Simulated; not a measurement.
# HfGeS: substituted relatives, part 2 of 2

Aim: put other elements on the sites of HfGeS (Ge → C), relax each crystal within the symmetry of the start, and see how size, gap and stability follow.

DFT PBEsol, scalar-relativistic, plane waves, PAW. Earlier steps stand in the parts before.

## 5. Full relaxation (HfCS)

input.yaml reads:

```yaml
crystal:
  lattice:
    - [3.3147279701, 0.0, 0.0]
    - [0.0, 3.3147279701, 0.0]
    - [0.0, 0.0, 7.2386233921]
  atoms:
    - { symbol: Hf, position: [0.0, 0.5, 0.2282803306] }
    - { symbol: Hf, position: [0.5, 0.0, 0.7717196694] }
    - { symbol: C, position: [0.0, 0.0, 0.0] }
    - { symbol: C, position: [0.5, 0.5, 0.0] }
    - { symbol: S, position: [0.0, 0.5, 0.6224182042] }
    - { symbol: S, position: [0.5, 0.0, 0.3775817958] }
basis:
  ecutwfc: 420
kpoints:
  mp_grid: { grid: [10, 10, 6] }
hamiltonian:
  xc: pbesol
scf:
  occupations: { method: gaussian, width: 0.01 }
output:
  forces: true
  stress: true
  eigenvalues: true
relax:
  adjacent_minimum: "off"
  f_tol: 0.01
  max_steps: 60
  cell: { stress_tol: 0.1 }
```

Command:

```sh
dft run input.yaml --threads 1 --pin off --max-ram 2560MiB --backend cpu --events-out ev --progress --plain --runs-dir out
```

Standard output:

```text
Warning: RAYON_NUM_THREADS=1 ignored (pool sized by the plan → 1); use --threads N
Engine: dft, aarch64-unknown-linux-gnu
Pseudopotentials: kind: paw
Pseudopotential: Hf, paw, valence charge 26, recommended cutoff 420 eV (normal), Hf.paw
Pseudopotential: C, paw, valence charge 4, recommended cutoff 420 eV (normal), C.paw
Pseudopotential: S, paw, valence charge 6, recommended cutoff 420 eV (normal), S.paw
Functional definition: PBEsol
  exchange = pbesol_x
  correlation = pbesol_c
Crystal: 6 atoms, lattice volume = 79.534 Å³
Basis set: ecut = 420 eV, 1585 PW (Γ), exchange–correlation on 48×48×100 points (8 copies of the dense FFT grid, shifted against one another)
Bands: 44, of which v1, the nominal top of the filled ones, is band 36 counted from 1 (35 counted from 0)
Symmetry: 16 space group operations
Space group: P4/nmm (ITA 129), of the structure as read, at distance tolerance 4.3e-5 Å
k-points: 84 of 600
Non-local potential: Hf, projectors of the file, l = 0: 3, l = 1: 2, l = 2: 2, l = 3: 3
Non-local potential: C, projectors of the file, l = 0: 2, l = 1: 2, l = 2: 1
Non-local potential: S, projectors of the file, l = 0: 2, l = 1: 2, l = 2: 2
PAW form: soft (Blöchl's): semilocal exchange-correlation on the pseudo side does not see the compensation charge
PAW frozen core: Hf, regenerated for the run's functional, and the local potential with it (the file was generated under x = pbe(κ = 0.804, μ = 0.2195149727645171), c = pbe(β = 0.06672455060314922))
PAW frozen core: C, regenerated for the run's functional, and the local potential with it (the file was generated under x = pbe(κ = 0.804, μ = 0.2195149727645171), c = pbe(β = 0.06672455060314922))
PAW frozen core: S, regenerated for the run's functional, and the local potential with it (the file was generated under x = pbe(κ = 0.804, μ = 0.2195149727645171), c = pbe(β = 0.06672455060314922))
PAW one-centre angular grid: Hf, 590 points (default); XC on 64 Gauss nodes
PAW one-centre angular grid: C, 110 points (default); XC on 64 Gauss nodes
PAW one-centre angular grid: S, 110 points (default); XC on 64 Gauss nodes
Initial density: superposition of atomic densities (neutral atoms: chi_scale 0, normalization atom), corrected by the library's trained network
Initial wavefunctions: pseudopotential atomic-orbital guess
Functional: x = pbesol(κ = 0.804, μ = 0.12345679012345678), c = pbesol(β = 0.046)
SCF iter   1: F=—  HF=-33462.248675 eV  |F-HF|=—  |Δ(HF+E_count)|=         —  Δρ=8.89e-3  dr2=9.58e-2  ethr=1.77e-3  ⟨swp⟩=6.0  Hψ=13154  notcnv=0
preconditioner: auto → Resta (q_TF=auto, 2.683 Å⁻¹)  ε∞=5.6  [insulator: Δε(μ)=0.044 eV  Ē_g=16.059 eV  σ=0.010 eV  W_gap=0.69  n_scr=30 (ndim 8)  ℏωp=34.3 eV  f_vac=0.000  D(μ)=1.81/eV (n_scr^D=8)  ε∞_Penn≈5.6]
SCF iter   2: F=—  HF=-33462.232726 eV  |F-HF|=—  |Δ(HF+E_count)|=   1.59e-2  Δρ=4.66e-3  dr2=2.77e-2  ethr=1.33e-4  ⟨swp⟩=2.0  Hψ=4899  notcnv=0  defer=219
SCF iter   3: F=—  HF=-33462.227223 eV  |F-HF|=—  |Δ(HF+E_count)|=   5.50e-3  Δρ=6.75e-4  dr2=5.22e-4  ethr=3.85e-5  ⟨swp⟩=2.9  Hψ=6401  notcnv=0  defer=220
SCF iter   4: F=—  HF=-33462.227234 eV  |F-HF|=—  |Δ(HF+E_count)|=   1.12e-5  Δρ=2.11e-4  dr2=3.64e-5  ethr=7.26e-7  ⟨swp⟩=2.0  Hψ=5838  notcnv=0  defer=220
SCF iter   5: F=—  HF=-33462.227153 eV  |F-HF|=—  |Δ(HF+E_count)|=   8.08e-5  Δρ=1.13e-4  dr2=9.84e-6  ethr=5.06e-8  ⟨swp⟩=2.1  Hψ=6521  notcnv=0  defer=220
SCF iter   6: F=—  HF=-33462.227207 eV  |F-HF|=—  |Δ(HF+E_count)|=   5.36e-5  Δρ=2.74e-5  dr2=6.98e-7  ethr=1.37e-8  ⟨swp⟩=2.0  Hψ=6500  notcnv=0  defer=220
SCF iter   7: F=-33462.227207 eV  HF=-33462.227207 eV  |F-HF|=1.13e-8  |Δ(HF+E_count)|=   3.01e-9  Δρ=7.30e-6  dr2=4.68e-8  ethr=1.39e-10  ⟨swp⟩=9.0  Hψ=15888  notcnv=0
SCF 1 converged in 7 iterations: F = -33462.227207 eV  dr2 = 4.68e-8
relax step   1: F+E_penalty+E_count = -33462.22720696 eV  Δ(F+E_penalty+E_count) = +0.000e0 eV  max|allowed force component| = 9.030e-2 eV/Å  Δτ_max = 0.0000 Å  P = +0.330 GPa  Ω = 79.534 Å³  (7 SCF iters, dr2 threshold 1.00e-7 eV, accepted)
Crystal: 6 atoms, lattice volume = 79.939 Å³
Initial density: handed on by an earlier stage of this run
Initial wavefunctions: those handed on with the density
iter 1 solved again at ethr=3.38e-6 eV; its pass at ethr=3.10e-3 eV (dr2=2.43e-3 eV) is discarded
SCF iter   1: F=—  HF=-33462.226532 eV  |F-HF|=—  |Δ(HF+E_count)|=         —  Δρ=1.49e-3  dr2=2.33e-3  ethr=3.38e-6  ⟨swp⟩=3.0  Hψ=17239  notcnv=0
preconditioner: auto → Kerker (q_TF=auto, 2.681 Å⁻¹)  [metal: Δε(μ)=0.002 eV  Ē_g=16.009 eV  σ=0.010 eV  W_gap=0.11  n_scr=30 (ndim 8)  ℏωp=34.2 eV  f_vac=0.000  D(μ)=2.01/eV (n_scr^D=16)]
SCF iter   2: F=—  HF=-33462.226213 eV  |F-HF|=—  |Δ(HF+E_count)|=   3.20e-4  Δρ=8.13e-4  dr2=7.59e-4  ethr=3.24e-6  ⟨swp⟩=1.6  Hψ=3820  notcnv=0
SCF iter   3: F=—  HF=-33462.226033 eV  |F-HF|=—  |Δ(HF+E_count)|=   1.80e-4  Δρ=1.43e-4  dr2=3.74e-5  ethr=1.05e-6  ⟨swp⟩=2.1  Hψ=5026  notcnv=0
SCF iter   4: F=—  HF=-33462.226075 eV  |F-HF|=—  |Δ(HF+E_count)|=   4.19e-5  Δρ=8.42e-5  dr2=4.88e-6  ethr=5.19e-8  ⟨swp⟩=2.0  Hψ=6720  notcnv=0
SCF iter   5: F=—  HF=-33462.226067 eV  |F-HF|=—  |Δ(HF+E_count)|=   7.34e-6  Δρ=4.18e-5  dr2=7.71e-7  ethr=6.77e-9  ⟨swp⟩=2.0  Hψ=6673  notcnv=0
SCF iter   6: F=-33462.226067 eV  HF=-33462.226067 eV  |F-HF|=1.03e-7  |Δ(HF+E_count)|=   2.72e-8  Δρ=8.59e-6  dr2=1.28e-7  ethr=8.33e-10  ⟨swp⟩=5.2  Hψ=14996  notcnv=0
SCF 2 converged in 6 iterations: F = -33462.226067 eV  dr2 = 1.28e-7
relax step   2: F+E_penalty+E_count = -33462.22606737 eV  Δ(F+E_penalty+E_count) = +1.140e-3 eV  max|allowed force component| = 7.976e-2 eV/Å  Δτ_max = 0.0136 Å  P = -0.229 GPa  Ω = 79.939 Å³  energy of the carried Pulay correction = -3.956e-4 eV  (6 SCF iters, dr2 threshold 6.00e-7 eV, rejected (line search))
Crystal: 6 atoms, lattice volume = 79.767 Å³
iter 1 solved again at ethr=6.20e-7 eV; its pass at ethr=3.10e-3 eV (dr2=4.46e-4 eV) is discarded
SCF iter   1: F=—  HF=-33462.228075 eV  |F-HF|=—  |Δ(HF+E_count)|=         —  Δρ=6.65e-4  dr2=4.41e-4  ethr=6.20e-7  ⟨swp⟩=2.7  Hψ=17221  notcnv=0
preconditioner: auto → Resta (q_TF=auto, 2.682 Å⁻¹)  ε∞=5.6  [insulator: Δε(μ)=0.014 eV  Ē_g=16.025 eV  σ=0.010 eV  W_gap=0.61  n_scr=30 (ndim 8)  ℏωp=34.3 eV  f_vac=0.000  D(μ)=0.93/eV (n_scr^D=2)  ε∞_Penn≈5.6]
SCF iter   2: F=—  HF=-33462.227994 eV  |F-HF|=—  |Δ(HF+E_count)|=   8.10e-5  Δρ=3.39e-4  dr2=9.66e-5  ethr=6.12e-7  ⟨swp⟩=2.0  Hψ=4042  notcnv=0
SCF iter   3: F=—  HF=-33462.228022 eV  |F-HF|=—  |Δ(HF+E_count)|=   2.79e-5  Δρ=6.11e-5  dr2=3.46e-6  ethr=1.34e-7  ⟨swp⟩=2.0  Hψ=4471  notcnv=0
SCF iter   4: F=—  HF=-33462.228018 eV  |F-HF|=—  |Δ(HF+E_count)|=   3.80e-6  Δρ=2.63e-5  dr2=4.04e-7  ethr=4.81e-9  ⟨swp⟩=2.0  Hψ=6716  notcnv=0
SCF iter   5: F=—  HF=-33462.228018 eV  |F-HF|=—  |Δ(HF+E_count)|=   7.36e-7  Δρ=1.08e-5  dr2=4.81e-8  ethr=5.62e-10  ⟨swp⟩=2.0  Hψ=6719  notcnv=0
SCF iter   6: F=—  HF=-33462.228018 eV  |F-HF|=—  |Δ(HF+E_count)|=   9.59e-9  Δρ=1.95e-6  dr2=2.20e-9  ethr=6.68e-11  ⟨swp⟩=2.0  Hψ=6027  notcnv=0
SCF iter   7: F=-33462.228018 eV  HF=-33462.228018 eV  |F-HF|=2.91e-11  |Δ(HF+E_count)|=  3.42e-10  Δρ=2.27e-7  dr2=2.80e-11  ethr=1.00e-12  ⟨swp⟩=4.8  Hψ=13787  notcnv=0
SCF 3 converged in 7 iterations: F = -33462.228018 eV  dr2 = 2.80e-11
relax step   3: F+E_penalty+E_count = -33462.22801775 eV  Δ(F+E_penalty+E_count) = -8.108e-4 eV  max|allowed force component| = 1.245e-2 eV/Å  Δτ_max = 0.0057 Å  P = -0.010 GPa  Ω = 79.767 Å³  energy of the carried Pulay correction = -2.275e-4 eV  (7 SCF iters, accepted)
Crystal: 6 atoms, lattice volume = 79.757 Å³
iter 1 solved again at ethr=5.06e-9 eV; its pass at ethr=3.10e-3 eV (dr2=3.64e-6 eV) is discarded
SCF iter   1: F=—  HF=-33462.227987 eV  |F-HF|=—  |Δ(HF+E_count)|=         —  Δρ=5.85e-5  dr2=3.63e-6  ethr=5.06e-9  ⟨swp⟩=2.1  Hψ=14304  notcnv=0
preconditioner: auto → Resta (q_TF=auto, 2.682 Å⁻¹)  ε∞=5.6  [insulator: Δε(μ)=0.017 eV  Ē_g=16.023 eV  σ=0.010 eV  W_gap=0.68  n_scr=30 (ndim 8)  ℏωp=34.3 eV  f_vac=0.000  D(μ)=0.78/eV (n_scr^D=2)  ε∞_Penn≈5.6]
SCF iter   2: F=—  HF=-33462.228041 eV  |F-HF|=—  |Δ(HF+E_count)|=   5.34e-5  Δρ=3.26e-5  dr2=9.26e-7  ethr=5.04e-9  ⟨swp⟩=1.5  Hψ=3768  notcnv=0
SCF iter   3: F=—  HF=-33462.228040 eV  |F-HF|=—  |Δ(HF+E_count)|=   1.82e-7  Δρ=5.05e-6  dr2=2.07e-8  ethr=1.29e-9  ⟨swp⟩=2.0  Hψ=4381  notcnv=0
SCF iter   4: F=—  HF=-33462.228040 eV  |F-HF|=—  |Δ(HF+E_count)|=  6.11e-10  Δρ=2.11e-6  dr2=2.49e-9  ethr=2.87e-11  ⟨swp⟩=2.0  Hψ=6694  notcnv=0
iter 5 did not close the SCF: its close was put off for the readings that it lacked (scf_convergence_deferred on its scf_iter line)
SCF iter   5: F=-33462.228040 eV  HF=-33462.228040 eV  |F-HF|=1.46e-10  |Δ(HF+E_count)|=   4.39e-9  Δρ=8.64e-7  dr2=3.46e-10  ethr=3.46e-12  ⟨swp⟩=2.0  Hψ=6714  notcnv=0
SCF iter   6: F=-33462.228040 eV  HF=-33462.228040 eV  |F-HF|=7.28e-12  |Δ(HF+E_count)|=  1.46e-11  Δρ=1.79e-7  dr2=1.71e-11  ethr=1.00e-12  ⟨swp⟩=1.5  Hψ=11507  notcnv=0
SCF 4 converged in 6 iterations: F = -33462.228040 eV  dr2 = 1.71e-11
relax step   4: F+E_penalty+E_count = -33462.22804043 eV  Δ(F+E_penalty+E_count) = -2.268e-5 eV  max|allowed force component| = 2.770e-3 eV/Å  Δτ_max = 0.0009 Å  P = -0.009 GPa  Ω = 79.757 Å³  energy of the carried Pulay correction = -2.184e-4 eV  (6 SCF iters, dr2 threshold 9.69e-9 eV, accepted)
Initial wavefunctions: pseudopotential atomic-orbital guess (no wavefunctions were taken with the density)
iter 1 solved again at ethr=7.26e-8 eV; its pass at ethr=3.10e-3 eV (dr2=5.23e-5 eV) is discarded
SCF iter   1: F=—  HF=-33462.228191 eV  |F-HF|=—  |Δ(HF+E_count)|=         —  Δρ=7.67e-6  dr2=7.90e-9  ethr=7.26e-8  ⟨swp⟩=3.3  Hψ=23935  notcnv=0
eigensolver tolerance schedule: the retry pair's looser diagonalisation over-reported the residual by 6617.06 of it (diagonalisation noise at 0.18 of the residual, at the tolerance the schedule requests for it); recorded, not acted on — ethr = c·dr2/N_el stays at c = 1.0e-1
SCF iter   2: F=—  HF=-33462.228243 eV  |F-HF|=—  |Δ(HF+E_count)|=   5.23e-5  Δρ=4.34e-6  dr2=3.54e-9  ethr=1.10e-11  ⟨swp⟩=3.0  Hψ=8884  notcnv=0
SCF iter   3: F=—  HF=-33462.228243 eV  |F-HF|=—  |Δ(HF+E_count)|=   1.75e-9  Δρ=2.45e-6  dr2=8.36e-10  ethr=4.92e-12  ⟨swp⟩=2.6  Hψ=7027  notcnv=0
iter 4 did not close the SCF: its close was put off for the readings that it lacked (scf_convergence_deferred on its scf_iter line)
SCF iter   4: F=-33462.228243 eV  HF=-33462.228243 eV  |F-HF|=9.46e-11  |Δ(HF+E_count)|=   1.00e-9  Δρ=7.68e-7  dr2=8.19e-11  ethr=1.16e-12  ⟨swp⟩=2.7  Hψ=5956  notcnv=0
iter 5 did not close the SCF: its close was put off for the readings that it lacked (scf_convergence_deferred on its scf_iter line)
SCF iter   5: F=-33462.228243 eV  HF=-33462.228243 eV  |F-HF|=0.00e0  |Δ(HF+E_count)|=  1.09e-10  Δρ=1.69e-7  dr2=5.24e-12  ethr=1.00e-12  ⟨swp⟩=1.0  Hψ=3696  notcnv=0
iter 6 did not close the SCF: its close was put off for the readings that it lacked (scf_convergence_deferred on its scf_iter line)
SCF iter   6: F=-33462.228243 eV  HF=-33462.228243 eV  |F-HF|=1.46e-11  |Δ(HF+E_count)|=  7.28e-12  Δρ=2.66e-8  dr2=1.83e-13  ethr=1.00e-12  ⟨swp⟩=1.0  Hψ=3696  notcnv=0
iter 7 did not close the SCF: its close was put off for the readings that it lacked (scf_convergence_deferred on its scf_iter line)
SCF iter   7: F=-33462.228243 eV  HF=-33462.228243 eV  |F-HF|=1.46e-11  |Δ(HF+E_count)|=    0.00e0  Δρ=5.09e-9  dr2=7.43e-15  ethr=1.00e-12  ⟨swp⟩=1.0  Hψ=3696  notcnv=0
SCF iter   8: F=-33462.228243 eV  HF=-33462.228243 eV  |F-HF|=0.00e0  |Δ(HF+E_count)|=    0.00e0  Δρ=1.50e-9  dr2=3.18e-15  ethr=1.00e-12  ⟨swp⟩=1.1  Hψ=7776  notcnv=0
SCF 5 converged in 8 iterations: F = -33462.228243 eV  dr2 = 3.18e-15
relax step   5: F+E_penalty+E_count = -33462.22824296 eV  Δ(F+E_penalty+E_count) = -2.025e-4 eV  max|allowed force component| = 2.757e-3 eV/Å  Δτ_max = 0.0000 Å  P = -0.006 GPa  Ω = 79.757 Å³  stress off target by 1.54e-2 GPa  SCF on the basis re-selected at this cell (its energy is not comparable with the rows above)  (8 SCF iters)
basis re-selected at this cell: Δ(F+E_penalty+E_count) = -2.025e-4 eV, ΔP = +0.003 GPa vs the last step (what re-selecting the basis moved, of the pressure what is left beyond the Pulay correction that the steps carried, after the strain that the cell walked since its last selection, with what the two solves' SCF thresholds leave and, on support functions, any second-order correction that the steps lacked; it is no measure of the basis error at this ecutwfc). This SCF's stress stands 1.54e-2 GPa from its target on what of the cell is left free (relax.cell.stress_tol is 1.00e-1 GPa) and its largest allowed force component is 2.76e-3 eV/Å (relax.f_tol is 1.00e-2 eV/Å): within both
SCF converged after 8 iterations
Free energy (F): -33462.228243 eV
Harris-Foulkes:  -33462.228243 eV  (|F-HF|=0.00e0)
Internal energy: -33462.228204 eV  (E = F + TS)
E sigma→0 (E₀):  -33462.228223 eV
Entropy (-TS):   -0.000039 eV (-0.006 meV/atom)
Fermi energy:    16.454555 eV
--- Per-component energies (eV) ---
  E_band       = 97.353975
  E_kinetic    = 1232.908964
  E_local      = -11888.821320  (includes V_loc(G=0)·N_el)
  E_nonlocal   = -2364.648946
  E_hartree    = 5563.455148
  E_xc         = -885.187916
  E_vxc        = -828.405904  (∫ρ·V_xc dr)
  E_paw        = -14971.283293  (= ΣΔE_a)
  E_vpaw       = 2819.410878  (= ΣTr[D̂ρ^β])
  E_aug_tail   = 0.000010  (compensation charges beyond the density's cutoff)
  E_ewald      = -10151.319134
  E_core_change = 2.668283  (= ΣΔE_core)
  E_smearing   = -0.000039  (= −TS)
  E_closure    = 0.000000  (closes the sum)
  Σ components = -33462.228243   (vs F -33462.228243, Δ=0.00e0)
--- Forces (eV/Å), atoms counted from 1 ---
  atom   1  Hf     0.00000000     0.00000000    -0.00232395
  atom   2  Hf    -0.00000000     0.00000000     0.00232395
  atom   3  C      0.00000000     0.00000000    -0.00000000
  atom   4  C     -0.00000000     0.00000000     0.00000000
  atom   5  S      0.00000000     0.00000000    -0.00275717
  atom   6  S     -0.00000000     0.00000000     0.00275717
  max |Σ_I F_I| component: 4.34e-19 eV/Å
--- Stress (GPa, compression-positive) ---
       -0.001352      -0.000000      -0.000000
       -0.000000      -0.001352      -0.000000
       -0.000000      -0.000000      -0.015431
  P = ⅓ Tr σ = -0.0060 GPa (-0.060 kbar)
--- Band table (eV; the first three rows and the last of 84) ---
  k-point 0: bands = ["-45.0480", "-45.0463", "-13.9113", "-13.8017", "-13.6672", "-13.6672", "-13.6520", "-13.6520", "1.1529", "3.4559", "4.3858", "4.9602", "4.9882", "4.9921", "4.9921", "4.9950", "4.9950", "5.0076", "5.0076", "5.0174", "5.0209", "5.0236", "5.0236", "5.0276", "5.0283", "10.2419", "10.9743", "11.9410", "12.6937", "12.6937", "13.6386", "13.8175", "13.8175", "15.3028", "15.3028", "16.5487", "16.9774", "17.7719", "19.5725", "19.5725", "19.8032", "20.1324", "21.1582", "21.2766"]
  k-point 1: bands = ["-45.0480", "-45.0463", "-13.9064", "-13.8068", "-13.6668", "-13.6668", "-13.6525", "-13.6525", "1.2010", "3.2512", "4.5280", "4.9605", "4.9879", "4.9922", "4.9922", "4.9949", "4.9949", "5.0002", "5.0083", "5.0083", "5.0175", "5.0208", "5.0229", "5.0229", "5.1047", "10.2459", "10.5333", "12.5474", "12.7470", "12.7470", "13.6024", "13.6994", "13.6994", "15.3797", "15.3797", "16.3818", "17.1113", "17.6890", "19.5825", "19.5825", "19.8237", "20.1087", "20.8499", "21.2652"]
  k-point 2: bands = ["-45.0479", "-45.0464", "-13.8945", "-13.8191", "-13.6658", "-13.6658", "-13.6535", "-13.6535", "1.3129", "2.9238", "4.6826", "4.9612", "4.9871", "4.9903", "4.9925", "4.9925", "4.9946", "4.9946", "5.0099", "5.0099", "5.0179", "5.0204", "5.0213", "5.0213", "5.2494", "10.0342", "10.2540", "12.9013", "12.9013", "13.4350", "13.4350", "13.5338", "13.5625", "15.5144", "15.5144", "15.7011", "17.4162", "17.7598", "19.6012", "19.6012", "19.8809", "20.0452", "20.2787", "21.0679"]
  k-point 83: bands = ["-45.0233", "-45.0233", "-13.9558", "-13.9558", "-13.9360", "-13.9360", "-13.7597", "-13.7597", "3.6389", "3.6389", "4.9649", "4.9649", "4.9969", "4.9969", "5.0003", "5.0003", "5.0089", "5.0089", "5.0114", "5.0114", "5.0274", "5.0274", "5.0974", "5.0974", "7.3539", "7.3539", "10.0508", "10.0508", "10.4639", "10.4639", "12.9512", "12.9512", "13.7405", "13.7405", "14.5331", "14.5331", "19.7049", "19.7049", "20.8222", "20.8222", "22.3516", "22.3516", "22.9270", "22.9270"]
--- Relaxed structure (4 steps of the walk, 3 accepted, 1 SCFs on fresh bases) ---
  F+E_penalty+E_count = -33462.22824296 eV   max|allowed force component| = 2.757e-3 eV/Å   (the final SCF, on the basis selected at the relaxed cell)
  cell:  # Å, volume = 79.7575 Å³
    - [3.3198362737222, 3.711172413973797e-35, 0.0]
    - [3.711172413973797e-35, 3.3198362737222, 0.0]
    - [0.0, 0.0, 7.236656602096323]
  atoms:
    - { symbol: Hf, position: [1.0969816803500509e-36, 0.5, 0.22764076865319227] }
    - { symbol: Hf, position: [0.5, 9.078469078759037e-37, 0.7723592313468078] }
    - { symbol: C, position: [1.0969816803500504e-36, 2.010764683385949e-87, -2.66063012269589e-34] }
    - { symbol: C, position: [0.5, 0.5, -5.32126024539178e-35] }
    - { symbol: S, position: [-1.6265590432776603e-36, 0.5, 0.6230847605386737] }
    - { symbol: S, position: [0.5, 0.0, 0.3769152394613266] }
```

It took 75 s on 1 thread of Arm Neoverse V2, shared host; peak memory 0.51 GiB.

The steps of the relaxation:

```
step  energy from step 1 (eV/cell)  largest force component (eV/Å)  pressure (GPa)  volume (Å³)
   1                        0.0000                          0.0903            0.33        79.53
   2                        0.0011                          0.0798           -0.23        79.94
   3                       -0.0008                          0.0125           -0.01        79.77
   4                       -0.0008                          0.0028           -0.01        79.76
   5                       -0.0010                          0.0028           -0.01        79.76
```

Step 1 is the start. Step 5 repeats the geometry before it on a plane-wave basis chosen anew for that cell, so its energy need not be comparable with the rows above. Step 2 was tried and not accepted.

|  | before | after | change |
| --- | --- | --- | --- |
| a (Å) | 3.315 | 3.320 | +0.2 % |
| b (Å) | 3.315 | 3.320 | +0.2 % |
| c (Å) | 7.239 | 7.237 | 0.0 % |
| volume (Å³/atom) | 13.26 | 13.29 | +0.3 % |
| shortest distance (Å) | 2.340 | 2.339 | -0.1 % |
| space group (0.01 Å) | P4/nmm | P4/nmm | same |

The run keeps the 16 symmetry operations of the start, so it could not have lowered the symmetry.

## 6. Second relaxation (HfCS)

input.yaml reads:

```yaml
crystal:
  lattice:
    - [3.3198362737, 0.0, 0.0]
    - [0.0, 3.3198362737, 0.0]
    - [0.0, 0.0, 7.2366566021]
  atoms:
    - { symbol: Hf, position: [0.0, 0.5, 0.2276407687] }
    - { symbol: Hf, position: [0.5, 0.0, 0.7723592313] }
    - { symbol: C, position: [0.0, 0.0, 0.0] }
    - { symbol: C, position: [0.5, 0.5, 0.0] }
    - { symbol: S, position: [0.0, 0.5, 0.6230847605] }
    - { symbol: S, position: [0.5, 0.0, 0.3769152395] }
basis:
  ecutwfc: 420
kpoints:
  mp_grid: { grid: [10, 10, 6] }
hamiltonian:
  xc: pbesol
scf:
  occupations: { method: gaussian, width: 0.1 }
output:
  forces: true
  stress: true
  eigenvalues: true
relax:
  adjacent_minimum: "off"
  f_tol: 0.01
  max_steps: 60
  cell: { stress_tol: 0.1 }
```

Command:

```sh
dft run input.yaml --threads 1 --pin off --max-ram 2560MiB --backend cpu --events-out ev --progress --plain --runs-dir out
```

Standard output, shortened:

```text
Warning: RAYON_NUM_THREADS=1 ignored (pool sized by the plan → 1); use --threads N
[...]
[... 5 set-up lines as earlier in the session ...]
[...]
Crystal: 6 atoms, lattice volume = 79.757 Å³
[...]
    - [1.8567071037566248e-35, 3.318363859786229, 0.0]
    - [0.0, 0.0, 7.2445204981496785]
  atoms:
    - { symbol: Hf, position: [-7.327137372923955e-36, 0.5, 0.227389006789387] }
    - { symbol: Hf, position: [0.5, -2.454968707422979e-37, 0.772610993210613] }
    - { symbol: C, position: [8.535737351962958e-36, 1.170831229694034e-36, 1.997611571382099e-20] }
    - { symbol: C, position: [0.5, 0.5, 1.9976115713820353e-20] }
    - { symbol: S, position: [-5.287624908295643e-37, 0.5, 0.6235347120244215] }
    - { symbol: S, position: [0.5, -6.420687388644705e-37, 0.37646528797557854] }
```

Wall time 72 s (1 thread of Arm Neoverse V2, shared host); peak memory 0.51 GiB.

Relaxation path:

```csv
step,energy from step 1 (eV/cell),largest force component (eV/Å),pressure (GPa),volume (Å³)
1,0.0000,0.0133,-0.03,79.76
2,0.0000,0.0021,0.00,79.77
3,0.0000,0.0021,0.00,79.77
4,-0.0001,0.0010,0.04,79.77
5,-0.0001,0.0010,0.04,79.77
```

Step 1 is the start. Steps 3, 5 each repeat the geometry before them on a plane-wave basis chosen anew, so the energy can jump there without any move.

|  | before | after | change |
| --- | --- | --- | --- |
| a (Å) | 3.320 | 3.318 | 0.0 % |
| b (Å) | 3.320 | 3.318 | 0.0 % |
| c (Å) | 7.237 | 7.245 | +0.1 % |
| volume (Å³/atom) | 13.29 | 13.30 | 0.0 % |
| shortest distance (Å) | 2.339 | 2.338 | 0.0 % |
| space group (0.01 Å) | P4/nmm | P4/nmm | same |

The run keeps the 16 symmetry operations of the start, so it could not have lowered the symmetry.

## 7. Comparison

Lengths are those of the vectors of the cell that was run:

```tsv
swap	formula	volume (Å³/atom)	a (Å)	b (Å)	c (Å)	gap (eV)	space group	ΔH_f (eV/atom)
none	HfGeS	16.92	3.585	3.585	7.899	metal	P4/nmm (129)	-1.165
Ge → C	HfCS	13.30	3.318	3.318	7.245	metal	P4/nmm (129)	-0.502
```

Lengths are those of the computed cell. Formation energies count from the elements' standard states in the same functional (gases as molecules), at zero temperature and without zero-point motion.

## 8. Outcome

This closing draws on all 2 parts.

```
     quantity                                                value
Ge → C (HfCS)  13.30 Å³/atom, gap none (metal), ΔH_f -0.50 eV/atom
```

What this shows: The volume per atom moves by -21.4 % with Ge → C. Both are metals at this level. HfGeS has the lowest formation energy in this structure (-1.16 eV/atom). A negative value alone does not show stability: other structures and competing compounds were not computed. Spin-orbit coupling is left out, which matters for the bands of Hf.
